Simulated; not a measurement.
**Molecular dynamics of GeMo6H2S12**

input.yaml

```yaml
crystal:
  lattice:
    - [5.529118, 0.0, 0.0]
    - [-2.764559, 13.473171, 0.0]
    - [0.0, 0.0, 16.3328]
  atoms:
    - { symbol: Mo, position: [0.543421, 0.7535086, 0.0725718] }
    - { symbol: Mo, position: [0.95140274, 0.26847038, 0.11715615] }
    - { symbol: S, position: [0.31915625, 0.3742238, 0.08777735] }
    - { symbol: S, position: [0.1524491, 0.6382314, 0.0839171] }
    - { symbol: S, position: [0.20549043, 0.15478594, 0.10990786] }
    - { symbol: S, position: [0.2677262, 0.8687857, 0.0612265] }
    - { symbol: Mo, position: [0.02601459, 0.76571627, 0.15725065] }
    - { symbol: Mo, position: [0.45680264, 0.27866898, 0.1986589] }
    - { symbol: S, position: [0.82913916, 0.40312407, 0.18659192] }
    - { symbol: S, position: [0.66484369, 0.6335414, 0.16494098] }
    - { symbol: S, position: [0.70655192, 0.15513375, 0.20947997] }
    - { symbol: S, position: [0.79735532, 0.89702704, 0.13860364] }
    - { symbol: Mo, position: [0.54520204, 0.77553477, 0.22203692] }
    - { symbol: Mo, position: [0.9635651, 0.29067844, 0.27931871] }
    - { symbol: S, position: [0.33257616, 0.40229176, 0.28932038] }
    - { symbol: S, position: [0.1619191, 0.66603899, 0.2816552] }
    - { symbol: S, position: [0.21907477, 0.18155978, 0.30827539] }
    - { symbol: S, position: [0.28000844, 0.89941727, 0.25716887] }
    - { symbol: Ge, position: [0.03005932, 0.79360541, 0.33835454] }
    - { symbol: H, position: [-0.26887356, 0.79202071, 0.33022894] }
    - { symbol: H, position: [0.06917771, 0.80778394, 0.43185816] }
basis:
  ecutwfc: 420.0
kpoints:
  mp_grid: { grid: [2, 1, 1] }
hamiltonian:
  xc: pbe
  pseudopotentials: { kind: paw, paw: { folder: soft_1 } }
scf:
  occupations: { method: fermi_dirac, width: 0.05 }
  lower_state_search: "off"
  max_iter: 95
md:
  timestep: 5.0
  n_steps: 170
  ensemble: nve
  temperature: 1400.0
  initial_velocities: maxwell_boltzmann
  seed: 935323
  constraints: [{ sites: [0, 3, 5] }]
```

Command:

```bash
$ dft run input.yaml --threads 2 --pin off --max-ram 5120MiB --backend cpu --events-out ev --progress --plain --runs-dir out
```

It starts from a relaxed structure.

Output, in part (step lines):

```
md step     0: t =     0.00 fs  T =  1400.0 K  F+E_penalty+E_count = -44889.11944322 eV  E_kin = 3.257352 eV  conserved = -44885.86209124 eV  (14 SCF iters)
md step     1: t =     5.00 fs  T =  1318.8 K  F+E_penalty+E_count = -44888.92372620 eV  E_kin = 3.068429 eV  conserved = -44885.85529766 eV  (9 SCF iters)
md step     2: t =    10.00 fs  T =  1116.3 K  F+E_penalty+E_count = -44888.44073930 eV  E_kin = 2.597378 eV  conserved = -44885.84336137 eV  (10 SCF iters)
md step     3: t =    15.00 fs  T =   877.4 K  F+E_penalty+E_count = -44887.86760594 eV  E_kin = 2.041453 eV  conserved = -44885.82615255 eV  (10 SCF iters)
md step     4: t =    20.00 fs  T =   692.7 K  F+E_penalty+E_count = -44887.43310381 eV  E_kin = 1.611691 eV  conserved = -44885.82141290 eV  (10 SCF iters)
md step     5: t =    25.00 fs  T =   601.6 K  F+E_penalty+E_count = -44887.22473380 eV  E_kin = 1.399684 eV  conserved = -44885.82505014 eV  (10 SCF iters)
md step     6: t =    30.00 fs  T =   584.8 K  F+E_penalty+E_count = -44887.19369752 eV  E_kin = 1.360724 eV  conserved = -44885.83297351 eV  (10 SCF iters)
md step     7: t =    35.00 fs  T =   597.9 K  F+E_penalty+E_count = -44887.22616140 eV  E_kin = 1.391052 eV  conserved = -44885.83510907 eV  (10 SCF iters)
[... lines left out ...]
md step   139: t =   695.00 fs  T = 89439895.5 K  F+E_penalty+E_count = -44836.67592651 eV  E_kin = 208098.014325 eV  conserved = 163261.33839874 eV  (27 SCF iters)
md step   140: t =   700.00 fs  T = 89358742.2 K  F+E_penalty+E_count = -44824.09786317 eV  E_kin = 207909.196678 eV  conserved = 163085.09881456 eV  (35 SCF iters)
```

The steps, from the saved trajectory:

```tsv
time (fs)	T (K)	potential energy less start (eV)	conserved less start (meV/atom)
0.0	1400	0.000	0.00
20.0	693	1.686	1.94
40.0	614	1.852	1.14
60.0	625	1.833	1.48
80.0	723	1.598	1.14
100.0	682	1.700	1.38
120.0	1048	0.842	1.05
140.0	1021	0.918	1.74
160.0	1254	0.360	0.97
180.0	1216	0.438	0.46
200.0	1079	0.833	4.04
220.0	1267	0.490	8.64
240.0	1071	0.805	1.83
260.0	1048	0.960	6.68
280.0	681	1.808	6.41
300.0	731	1.640	3.90
320.0	847	1.380	4.48
340.0	958	1.085	2.71
360.0	931	1.216	6.01
380.0	1192	1.168	32.60
400.0	2782	4.210	353.62
420.0	2911	4.333	373.75
440.0	696813	7.322	77396.40
460.0	735781	7.652	81729.61
480.0	1006408	9.352	111794.48
500.0	5481160	16.563	607914.82
520.0	5365440	29.513	595710.36
540.0	4843053	27.756	537749.18
560.0	4983873	54.346	554617.45
580.0	4954640	27.850	550116.87
600.0	4411513	28.606	489977.50
620.0	4514245	48.580	502310.75
640.0	4387116	69.743	489233.30
660.0	95350021	267.800	10576834.67
680.0	104320366	52.349	11560437.99
700.0	89358742	65.022	9903379.09
```

The calculation hadn't finished when its time ran out. The conserved energy changed by up to 1.2e+07 meV per atom, so the integration failed: the time step of 5 fs is too long for the fastest motions that this run met, and the later frames carry no physical meaning.

Mean squared displacements from the first frame to the last: Mo 242.86 Å², S 2604.67 Å², Ge 32.71 Å², H 10521311.39 Å².

Last frame:

```xyz
21
Lattice="5.5291 0.0000 0.0000 -2.7646 13.4732 0.0000 0.0000 0.0000 16.3328" Properties=species:S:1:pos:R:3
Mo 0.921 10.152 1.185
Mo 24.273 10.685 -5.051
S -20.695 53.693 -98.659
S -0.921 8.599 1.371
S -9.319 -6.248 -0.156
S -0.921 11.705 1.000
Mo -28.375 17.810 16.329
Mo 3.034 2.289 2.949
S 39.905 31.928 69.722
S 3.896 3.334 27.493
S 5.237 2.603 9.335
S 5.762 14.308 -2.681
Mo -0.305 12.115 7.505
Mo 5.314 2.728 3.714
S 24.841 -64.043 79.520
S 4.077 9.807 4.218
S 1.261 3.755 5.112
S -1.837 13.616 5.716
Ge -6.824 9.104 8.205
H 2213.111 -260.242 -1641.735
H -1191.202 -3442.573 -26.654
```

The run took 43 min on 2 threads of Arm Neoverse V1, with other jobs on the host, peak memory 1.8 GiB.
